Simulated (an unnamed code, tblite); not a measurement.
# [CoI(H2O)5]2+ (CoH10IO5 (+2)): spin-state energies by level, part 3 of 4

Is the singlet the ground state of [CoI(H2O)5]2+ (CoH10IO5 (+2))? Other spin states are computed and compared level by level.

unnamed code, Gaussian basis; as each input shows. Earlier steps stand in the parts before.

## Step 15: Relaxing the quintet

Contents of in.yaml:

```yaml
crystal:
  periodic: [false, false, false]
  atoms:
    - {symbol: Co, position_ang: [0.024375, -0.015506, 0.232315]}
    - {symbol: I, position_ang: [0.276818, -0.194357, 2.728848]}
    - {symbol: O, position_ang: [-0.182566, 0.099297, -1.786288]}
    - {symbol: H, position_ang: [0.526836, 0.267841, -2.430068]}
    - {symbol: H, position_ang: [-1.026367, 0.109207, -2.270026]}
    - {symbol: O, position_ang: [1.918551, 0.181572, -0.044559]}
    - {symbol: H, position_ang: [2.371015, -0.670121, -0.208585]}
    - {symbol: H, position_ang: [2.427723, 0.606379, 0.675190]}
    - {symbol: O, position_ang: [-1.890531, -0.193575, 0.314802]}
    - {symbol: H, position_ang: [-2.355393, 0.662460, 0.404093]}
    - {symbol: H, position_ang: [-2.253802, -0.757367, 1.027074]}
    - {symbol: O, position_ang: [-0.225820, 1.886629, 0.353925]}
    - {symbol: H, position_ang: [0.144378, 2.454103, -0.348642]}
    - {symbol: H, position_ang: [-0.074552, 2.330260, 1.212834]}
    - {symbol: O, position_ang: [0.266741, -1.910699, 0.026183]}
    - {symbol: H, position_ang: [0.262128, -2.495322, 0.810133]}
    - {symbol: H, position_ang: [-0.209533, -2.360783, -0.697238]}
basis:
  gaussian: {orbitals: def2-SVP}
total_charge: 2
magnetization: {spin_polarized: true, initial_magnetization: 4}
hamiltonian: {xc: r2scan, dispersion: d4}
scf: {lower_state_search: "off"}
output: {orbitals: {seedname: orbitals}}
relax: {f_tol: 0.03, max_steps: 70}
```

On the command line:

```console
$ dft run in.yaml --threads 2 --pin off --events-out ev --progress --plain --max-ram 32768MiB --backend cuda --devices 0, --max-vram 18GiB
```

The program printed:

```text
Functional definition: r2SCAN
  name "r2SCAN"
  cite "Furness, Kaplan, Ning, Perdew & Sun, J. Phys. Chem. Lett. 11, 8208 (2020) doi:10.1021/acs.jpclett.0c02405"
  cite "Furness, Kaplan, Ning, Perdew & Sun, J. Phys. Chem. Lett. 11, 9248 (2020) doi:10.1021/acs.jpclett.0c03077"
  parent r2scan
  parameter k0 = 0.174
  parameter k1 = 0.065
  parameter a1 = 4.9479
  exchange = r2scan_x(k0 = k0, k1 = k1, a1 = a1)
  correlation = r2scan_c
these checks for a lower state are left out or cut short: stability, starts, cluster_reference, orbital_swaps, neighbouring_geometries, increment
1997 factors; their error is unknown
mean field evaluation 1: about -55978.9085 eV, gradient 1.7e2 eV
mean field evaluation 2: about -54087.8401 eV, gradient 5.6e2 eV
mean field evaluation 4: about -55754.2521 eV, gradient 2.4e2 eV
mean field evaluation 8: about -56097.4460 eV, gradient 5.4e-1 eV
mean field evaluation 16: about -56097.4093 eV, gradient 2.0e-4 eV
mean field -56097.40931964 eV, -2061.5417683070 hartree, gradient 8.5e-6 eV, S^2 6.006431; 0 other end points of the search recorded, 0 dependent functions left out
the calculation of the forces begins
reference -56097.40933676 eV, -2061.5417689361 hartree; 52, 48 occupied and 125, 129 virtual orbitals, 1997 factors
relax step   1: F+E_penalty+E_count = -56097.51207069 eV  Δ(F+E_penalty+E_count) = +0.000e0 eV  max|allowed force component| = 2.010e0 eV/Å  Δτ_max = 0.0000 Å  (74 SCF iters, accepted)
these checks for a lower state are left out or cut short: stability, starts, cluster_reference, orbital_swaps, neighbouring_geometries, increment
1997 factors; their error is unknown
mean field -56098.07682765 eV, -2061.5662987741 hartree, gradient 2.3e-6 eV, S^2 6.006341; 0 other end points of the search recorded, 0 dependent functions left out
the calculation of the forces begins
reference -56098.07684427 eV, -2061.5662993849 hartree; 52, 48 occupied and 125, 129 virtual orbitals, 1997 factors
relax step   2: F+E_penalty+E_count = -56098.17712407 eV  Δ(F+E_penalty+E_count) = -6.651e-1 eV  max|allowed force component| = 1.213e0 eV/Å  Δτ_max = 0.1987 Å  (63 SCF iters, accepted)
these checks for a lower state are left out or cut short: stability, starts, cluster_reference, orbital_swaps, neighbouring_geometries, increment
1997 factors; their error is unknown
mean field evaluation 32: about -56098.3393 eV, gradient 5.7e-1 eV
mean field -56098.31048156 eV, -2061.5748853969 hartree, gradient 3.2e-6 eV, S^2 6.006482; 0 other end points of the search recorded, 0 dependent functions left out
the calculation of the forces begins
reference -56098.31049846 eV, -2061.5748860178 hartree; 52, 48 occupied and 125, 129 virtual orbitals, 1997 factors
relax step   3: F+E_penalty+E_count = -56098.41062267 eV  Δ(F+E_penalty+E_count) = -2.335e-1 eV  max|allowed force component| = 3.762e-1 eV/Å  Δτ_max = 0.2000 Å  (43 SCF iters, accepted)
these checks for a lower state are left out or cut short: stability, starts, cluster_reference, orbital_swaps, neighbouring_geometries, increment
1997 factors; their error is unknown
mean field -56098.41544193 eV, -2061.5787426192 hartree, gradient 2.4e-6 eV, S^2 6.006459; 0 other end points of the search recorded, 0 dependent functions left out
the calculation of the forces begins
reference -56098.41545906 eV, -2061.5787432486 hartree; 52, 48 occupied and 125, 129 virtual orbitals, 1997 factors
relax step   4: F+E_penalty+E_count = -56098.51486665 eV  Δ(F+E_penalty+E_count) = -1.042e-1 eV  max|allowed force component| = 2.467e-1 eV/Å  Δτ_max = 0.1999 Å  (49 SCF iters, accepted)
these checks for a lower state are left out or cut short: stability, starts, cluster_reference, orbital_swaps, neighbouring_geometries, increment
1997 factors; their error is unknown
mean field -56098.42958167 eV, -2061.5792622453 hartree, gradient 3.2e-6 eV, S^2 6.006424; 0 other end points of the search recorded, 0 dependent functions left out
the calculation of the forces begins
reference -56098.42959887 eV, -2061.5792628770 hartree; 52, 48 occupied and 125, 129 virtual orbitals, 1997 factors
relax step   5: F+E_penalty+E_count = -56098.52886847 eV  Δ(F+E_penalty+E_count) = -1.400e-2 eV  max|allowed force component| = 8.066e-2 eV/Å  Δτ_max = 0.0823 Å  (38 SCF iters, accepted)
these checks for a lower state are left out or cut short: stability, starts, cluster_reference, orbital_swaps, neighbouring_geometries, increment
1997 factors; their error is unknown
mean field evaluation 64: about -56098.4286 eV, gradient 3.5e-3 eV
mean field -56098.42861018 eV, -2061.5792265434 hartree, gradient 2.3e-6 eV, S^2 6.006473; 0 other end points of the search recorded, 0 dependent functions left out
the calculation of the forces begins
reference -56098.42862728 eV, -2061.5792271720 hartree; 52, 48 occupied and 125, 129 virtual orbitals, 1997 factors
relax step   6: F+E_penalty+E_count = -56098.52788657 eV  Δ(F+E_penalty+E_count) = +9.819e-4 eV  max|allowed force component| = 1.176e-1 eV/Å  Δτ_max = 0.0871 Å  (39 SCF iters, rejected (line search))
these checks for a lower state are left out or cut short: stability, starts, cluster_reference, orbital_swaps, neighbouring_geometries, increment
1997 factors; their error is unknown
mean field -56098.43193148 eV, -2061.5793485990 hartree, gradient 7.3e-6 eV, S^2 6.006435; 0 other end points of the search recorded, 0 dependent functions left out
the calculation of the forces begins
reference -56098.43194863 eV, -2061.5793492293 hartree; 52, 48 occupied and 125, 129 virtual orbitals, 1997 factors
relax step   7: F+E_penalty+E_count = -56098.53120463 eV  Δ(F+E_penalty+E_count) = -2.336e-3 eV  max|allowed force component| = 1.235e-2 eV/Å  Δτ_max = 0.0436 Å  (34 SCF iters, accepted)
these checks for a lower state are left out or cut short: stability, starts, cluster_reference, orbital_swaps, neighbouring_geometries, increment
1997 factors; their error is unknown
mean field -56098.43238380 eV, -2061.5793652216 hartree, gradient 1.0e-6 eV, S^2 6.006441; 0 other end points of the search recorded, 0 dependent functions left out
the calculation of the forces begins
reference -56098.43240091 eV, -2061.5793658502 hartree; 52, 48 occupied and 125, 129 virtual orbitals, 1997 factors
relax step   8: F+E_penalty+E_count = -56098.53164181 eV  Δ(F+E_penalty+E_count) = -4.372e-4 eV  max|allowed force component| = 9.127e-2 eV/Å  Δτ_max = 0.0478 Å  (41 SCF iters, accepted)
these checks for a lower state are left out or cut short: stability, starts, cluster_reference, orbital_swaps, neighbouring_geometries, increment
1997 factors; their error is unknown
mean field -56098.43242600 eV, -2061.5793667723 hartree, gradient 2.9e-6 eV, S^2 6.006436; 0 other end points of the search recorded, 0 dependent functions left out
the calculation of the forces begins
reference -56098.43244311 eV, -2061.5793674011 hartree; 52, 48 occupied and 125, 129 virtual orbitals, 1997 factors
relax step   9: F+E_penalty+E_count = -56098.53172982 eV  Δ(F+E_penalty+E_count) = -8.801e-5 eV  max|allowed force component| = 6.780e-2 eV/Å  Δτ_max = 0.0113 Å  (41 SCF iters, accepted)
these checks for a lower state are left out or cut short: stability, starts, cluster_reference, orbital_swaps, neighbouring_geometries, increment
1997 factors; their error is unknown
mean field evaluation 96: about -56098.4327 eV, gradient 1.1e-3 eV
mean field -56098.43274534 eV, -2061.5793785078 hartree, gradient 1.6e-6 eV, S^2 6.006439; 0 other end points of the search recorded, 0 dependent functions left out
the calculation of the forces begins
reference -56098.43276243 eV, -2061.5793791360 hartree; 52, 48 occupied and 125, 129 virtual orbitals, 1997 factors
relax step  10: F+E_penalty+E_count = -56098.53203937 eV  Δ(F+E_penalty+E_count) = -3.096e-4 eV  max|allowed force component| = 4.055e-3 eV/Å  Δτ_max = 0.0083 Å  (30 SCF iters, accepted)
Total energy: -56098.53205646 eV, -2061.5830281243 hartree
Atom 0 at     0.051637    -0.038691     0.504775 Å, force     0.000030    -0.000340    -0.001091 eV/Å
Atom 1 at     0.302593    -0.226852     2.958529 Å, force     0.000307    -0.000213     0.002590 eV/Å
Atom 2 at    -0.164688     0.123548    -1.610362 Å, force     0.000093     0.000106    -0.000329 eV/Å
Atom 3 at     0.558296     0.196271    -2.255314 Å, force    -0.000242    -0.000100    -0.000242 eV/Å
Atom 4 at    -1.003685     0.137984    -2.100083 Å, force     0.000028     0.000007    -0.000373 eV/Å
Atom 5 at     2.043071     0.058019    -0.050823 Å, force     0.001495     0.001096    -0.000556 eV/Å
Atom 6 at     2.598523    -0.740412    -0.038022 Å, force     0.000134     0.000070     0.000643 eV/Å
Atom 7 at     2.633317     0.804698     0.148782 Å, force    -0.000362     0.000511    -0.000020 eV/Å
Atom 8 at    -2.012106    -0.081345     0.353300 Å, force    -0.001392    -0.000323    -0.000514 eV/Å
Atom 9 at    -2.541244     0.697383     0.597810 Å, force    -0.000064    -0.000471     0.000665 eV/Å
Atom 10 at    -2.561489    -0.858598     0.552810 Å, force     0.000064    -0.000701    -0.000137 eV/Å
Atom 11 at    -0.112546     2.051500     0.406496 Å, force     0.000292     0.004055    -0.002591 eV/Å
Atom 12 at    -0.135976     2.522233    -0.442619 Å, force     0.000775    -0.001047     0.001669 eV/Å
Atom 13 at    -0.012432     2.724710     1.099474 Å, force     0.000335    -0.000276     0.000595 eV/Å
Atom 14 at     0.160416    -2.087377     0.061152 Å, force    -0.000917    -0.003265    -0.002435 eV/Å
Atom 15 at     0.191228    -2.858879     0.650468 Å, force    -0.000168     0.000232     0.000406 eV/Å
Atom 16 at     0.005087    -2.424174    -0.836383 Å, force    -0.000408     0.000658     0.001720 eV/Å
Dipole moment:    -0.207383     0.155502    -2.026724 e Å
Checks for a lower state left out: stability, starts, cluster_reference, orbital_swaps, neighbouring_geometries, increment
```

Wall time 28 s (1 × H100 (card shared with other runs) with 2 threads of AMD EPYC 7R13, shared host); peak host memory 0.89 GiB.

The steps of the relaxation:

| step | energy from step 1 (eV) | largest force component (eV/Å) |
| --- | --- | --- |
| 1 | 0.0000 | 2.0098 |
| 2 | -0.6651 | 1.2129 |
| 3 | -0.8986 | 0.3762 |
| 4 | -1.0028 | 0.2467 |
| 5 | -1.0168 | 0.0807 |
| 6 | -1.0158 | 0.1176 |
| 7 | -1.0191 | 0.0124 |
| 8 | -1.0196 | 0.0913 |
| 9 | -1.0197 | 0.0678 |
| 10 | -1.0200 | 0.0041 |

The force was under the threshold of 0.03 eV/Å already at step 7, but the program went on to step 10.

Distances of close pairs at the start and the end, largest changes first:

| bond | before (Å) | after (Å) | change (Å) |
| --- | --- | --- | --- |
| Co1–O15 | 1.922 | 2.099 | +0.177 |
| Co1–O12 | 1.922 | 2.099 | +0.177 |
| Co1–O6 | 1.924 | 2.070 | +0.145 |
| Co1–O9 | 1.925 | 2.070 | +0.145 |
| Co1–O3 | 2.032 | 2.132 | +0.100 |
| Co1–I2 | 2.516 | 2.474 | -0.042 |
| O12–H14 | 0.978 | 0.971 | -0.007 |
| O15–H16 | 0.978 | 0.971 | -0.007 |

## Step 16: Quintet, first pass, PBE-D4/def2-SVP

Contents of in.yaml:

```yaml
crystal:
  periodic: [false, false, false]
  atoms:
    - {symbol: Co, position_ang: [0.051637, -0.038691, 0.504775]}
    - {symbol: I, position_ang: [0.302593, -0.226852, 2.958529]}
    - {symbol: O, position_ang: [-0.164688, 0.123548, -1.610362]}
    - {symbol: H, position_ang: [0.558296, 0.196271, -2.255314]}
    - {symbol: H, position_ang: [-1.003685, 0.137984, -2.100083]}
    - {symbol: O, position_ang: [2.043071, 0.058019, -0.050823]}
    - {symbol: H, position_ang: [2.598523, -0.740412, -0.038022]}
    - {symbol: H, position_ang: [2.633317, 0.804698, 0.148782]}
    - {symbol: O, position_ang: [-2.012106, -0.081345, 0.353300]}
    - {symbol: H, position_ang: [-2.541244, 0.697383, 0.597810]}
    - {symbol: H, position_ang: [-2.561489, -0.858598, 0.552810]}
    - {symbol: O, position_ang: [-0.112546, 2.051500, 0.406496]}
    - {symbol: H, position_ang: [-0.135976, 2.522233, -0.442619]}
    - {symbol: H, position_ang: [-0.012432, 2.724710, 1.099474]}
    - {symbol: O, position_ang: [0.160416, -2.087377, 0.061152]}
    - {symbol: H, position_ang: [0.191228, -2.858879, 0.650468]}
    - {symbol: H, position_ang: [0.005087, -2.424174, -0.836383]}
basis:
  gaussian: {orbitals: def2-SVP, initial_orbitals: start.molden}
total_charge: 2
magnetization: {spin_polarized: true, initial_magnetization: 4}
hamiltonian: {xc: pbe, dispersion: d4}
output: {orbitals: {seedname: orbitals}}
```

On the command line:

```console
$ dft run in.yaml --threads 2 --pin off --events-out ev --progress --plain --max-ram 32768MiB --backend cpu
```

The program printed, cut to the lines that bear on the results:

```text
Functional definition: PBE
  name "PBE"
  cite "Perdew, Burke & Ernzerhof, Phys. Rev. Lett. 77, 3865 (1996) doi:10.1103/PhysRevLett.77.3865"
  parent pbe
[...]
1997 factors; their error is unknown
[...]
mean field -56082.41983396 eV, -2060.9909148684 hartree, gradient 8.6e-6 eV, S^2 6.003757; 11 other end points of the search recorded, 0 dependent functions left out
reference -56082.41987942 eV, -2060.9909165392 hartree; 52, 48 occupied and 125, 129 virtual orbitals, 1997 factors
Total energy: -56082.79397372 eV, -2061.0046642511 hartree
```

Run time: 23 s. Hardware: 2 threads of AMD EPYC 7R13, shared host.

Report: HOMO -14.13 eV, LUMO -13.67 eV (over both spins); ⟨S²⟩ 6.004 (pure: 6.00).

## Step 17: Quintet, GFN1-xTB

Tight binding, by tblite at 300 K electronic temperature and without a spin-polarisation term:

```python
tblite.interface.Calculator('GFN1-xTB', numbers, positions, charge=2, uhf=4).singlepoint()
```

Energy -959.9698 eV.

## Step 18: Quintet, GFN2-xTB

Tight binding, by tblite at 300 K electronic temperature and without a spin-polarisation term:

```python
tblite.interface.Calculator('GFN2-xTB', numbers, positions, charge=2, uhf=4).singlepoint()
```

Energy -869.0192 eV.

## Step 19: Quintet, PBE0-D4/def2-TZVP

in.yaml: that of step 16 with these lines changed.

```diff
@@ -21,6 +21,7 @@
 basis:
-  gaussian: {orbitals: def2-SVP, initial_orbitals: start.molden}
+  gaussian: {orbitals: def2-TZVP, initial_orbitals: start.molden}
 total_charge: 2
 magnetization: {spin_polarized: true, initial_magnetization: 4}
-hamiltonian: {xc: pbe, dispersion: d4}
+hamiltonian: {xc: pbe0, dispersion: d4}
+scf: {omitted_lower_state_checks: [starts]}
 output: {orbitals: {seedname: orbitals}}
```

On the command line:

```console
$ dft run in.yaml --threads 2 --pin off --events-out ev --progress --plain --max-ram 32768MiB --backend cuda --devices 0, --max-vram 18GiB
```

The program printed, cut to the lines that bear on the results:

```text
Functional definition: PBE0
  name "PBE0"
  cite "Adamo & Barone, J. Chem. Phys. 110, 6158 (1999) doi:10.1063/1.478522"
  cite "Perdew, Burke & Ernzerhof, Phys. Rev. Lett. 77, 3865 (1996) doi:10.1103/PhysRevLett.77.3865"
  parent pbe
[...]
2148 factors; their error is unknown
[...]
mean field -56101.18167388 eV, -2061.6803997682 hartree, gradient 3.1e-6 eV, S^2 6.011076; 0 other end points of the search recorded, 0 dependent functions left out
reference -56101.18170875 eV, -2061.6804010497 hartree; 52, 48 occupied and 258, 262 virtual orbitals, 2148 factors
Total energy: -56101.50630140 eV, -2061.6923296098 hartree
Checks for a lower state left out: starts
```

Run time: 12 s. Hardware: 1 × H100 (card shared with other runs) with 2 threads of AMD EPYC 7R13, shared host; peak host memory 1 GiB.

From the report: HOMO -15.90 eV, LUMO -13.37 eV (over both spins); ⟨S²⟩ 6.011 (pure: 6.00).

## Step 20: Quintet, PBE-D4/def2-TZVP

in.yaml: that of step 19 with these lines changed.

```diff
@@ -24,3 +24,3 @@
 magnetization: {spin_polarized: true, initial_magnetization: 4}
-hamiltonian: {xc: pbe0, dispersion: d4}
+hamiltonian: {xc: pbe, dispersion: d4}
 scf: {omitted_lower_state_checks: [starts]}
```

Launched as before.

The program printed, cut to the lines that bear on the results:

```text
Functional definition: PBE
  name "PBE"
  cite "Perdew, Burke & Ernzerhof, Phys. Rev. Lett. 77, 3865 (1996) doi:10.1103/PhysRevLett.77.3865"
  parent pbe
[...]
2016 factors; their error is unknown
[...]
mean field -56100.50461142 eV, -2061.6555181819 hartree, gradient 1.0e-5 eV, S^2 6.006770; 0 other end points of the search recorded, 0 dependent functions left out
reference -56100.50465816 eV, -2061.6555198997 hartree; 52, 48 occupied and 258, 262 virtual orbitals, 2016 factors
Total energy: -56100.87875246 eV, -2061.6692676116 hartree
Checks for a lower state left out: starts
```

It took 9.5 s on 1 × H100 (card shared with other runs) with 2 threads of AMD EPYC 7R13, shared host; peak host memory 0.91 GiB.

HOMO -14.28 eV, LUMO -13.79 eV (over both spins); ⟨S²⟩ 6.007 (pure: 6.00).

## Step 21: Quintet, r2SCAN-D4/def2-TZVP

in.yaml: that of step 20 with these lines changed.

```diff
@@ -24,3 +24,3 @@
 magnetization: {spin_polarized: true, initial_magnetization: 4}
-hamiltonian: {xc: pbe, dispersion: d4}
+hamiltonian: {xc: r2scan, dispersion: d4}
 scf: {omitted_lower_state_checks: [starts]}
```

The command is unchanged.

The program printed, cut to the lines that bear on the results:

```text
Functional definition: r2SCAN
  name "r2SCAN"
  cite "Furness, Kaplan, Ning, Perdew & Sun, J. Phys. Chem. Lett. 11, 8208 (2020) doi:10.1021/acs.jpclett.0c02405"
  cite "Furness, Kaplan, Ning, Perdew & Sun, J. Phys. Chem. Lett. 11, 9248 (2020) doi:10.1021/acs.jpclett.0c03077"
  parent r2scan
[...]
2016 factors; their error is unknown
[...]
mean field -56116.36351205 eV, -2062.2383220306 hartree, gradient 3.8e-6 eV, S^2 6.011083; 0 other end points of the search recorded, 0 dependent functions left out
reference -56116.36352781 eV, -2062.2383226096 hartree; 52, 48 occupied and 258, 262 virtual orbitals, 2016 factors
Total energy: -56116.46282184 eV, -2062.2419715981 hartree
Checks for a lower state left out: starts
```

Run time: 12 s. Hardware: 1 × H100 (card shared with other runs) with 2 threads of AMD EPYC 7R13, shared host; peak host memory 1.1 GiB.

HOMO -14.95 eV, LUMO -13.85 eV (over both spins); ⟨S²⟩ 6.011 (pure: 6.00).

## Step 22: Quintet, CAM-B3LYP-D4/def2-TZVP

in.yaml: that of step 21 with these lines changed.

```diff
@@ -24,3 +24,3 @@
 magnetization: {spin_polarized: true, initial_magnetization: 4}
-hamiltonian: {xc: r2scan, dispersion: d4}
+hamiltonian: {xc: {name: CAM-B3LYP}, dispersion: d4}
 scf: {omitted_lower_state_checks: [starts]}
```

Launched as before.

The program printed, cut to the lines that bear on the results:

```text
Functional definition: CAM-B3LYP
  name "CAM-B3LYP"
  cite "Yanai, Tew & Handy, Chem. Phys. Lett. 393, 51 (2004) doi:10.1016/j.cplett.2004.06.011"
  cite "Iikura, Tsuneda, Yanai & Hirao, J. Chem. Phys. 115, 3540 (2001) doi:10.1063/1.1383587"
  cite "Becke, Phys. Rev. A 38, 3098 (1988) doi:10.1103/PhysRevA.38.3098"
  cite "Lee, Yang & Parr, Phys. Rev. B 37, 785 (1988) doi:10.1103/PhysRevB.37.785"
[...]
2126 factors; their error is unknown
512 factors; integrals over basis functions are off by at most 3.5e-5 eV
[...]
mean field -56117.20946872 eV, -2062.2694103646 hartree, gradient 7.6e-6 eV, S^2 6.009519; 0 other end points of the search recorded, 0 dependent functions left out
reference -56117.20961070 eV, -2062.2694155823 hartree; 52, 48 occupied and 258, 262 virtual orbitals, 2126 factors
Total energy: -56117.54437872 eV, -2062.2817180802 hartree
Checks for a lower state left out: starts
```

It took 22 s on 1 × H100 (card shared with other runs) with 2 threads of AMD EPYC 7R13, shared host; peak host memory 1 GiB.

HOMO -17.22 eV, LUMO -12.33 eV (over both spins); ⟨S²⟩ 6.010 (pure: 6.00).

## Step 23: Quintet, LDA/def2-TZVP

in.yaml: that of step 22 with these lines changed.

```diff
@@ -24,3 +24,3 @@
 magnetization: {spin_polarized: true, initial_magnetization: 4}
-hamiltonian: {xc: {name: CAM-B3LYP}, dispersion: d4}
+hamiltonian: {xc: lda}
 scf: {omitted_lower_state_checks: [starts]}
```

Launched as before.

The program printed, cut to the lines that bear on the results:

```text
Functional definition: SPW92
  name "SPW92"
  cite "Dirac, Proc. Camb. Phil. Soc. 26, 376 (1930) doi:10.1017/S0305004100016108"
  cite "Slater, Phys. Rev. 81, 385 (1951) doi:10.1103/PhysRev.81.385"
  cite "Perdew & Wang, Phys. Rev. B 45, 13244 (1992) doi:10.1103/PhysRevB.45.13244"
[...]
2016 factors; their error is unknown
[...]
mean field -55962.79189705 eV, -2056.5946692737 hartree, gradient 4.2e-6 eV, S^2 6.006059; 0 other end points of the search recorded, 0 dependent functions left out
reference -55962.79194056 eV, -2056.5946708727 hartree; 52, 48 occupied and 258, 262 virtual orbitals, 2016 factors
Total energy: -55962.79194056 eV, -2056.5946708727 hartree
Checks for a lower state left out: starts
```

It took 9.5 s on 1 × H100 (card shared with other runs) with 2 threads of AMD EPYC 7R13, shared host; peak host memory 0.9 GiB.

HOMO -14.15 eV, LUMO -14.00 eV (over both spins); ⟨S²⟩ 6.006 (pure: 6.00).

(Continued in part 4 of 4.)
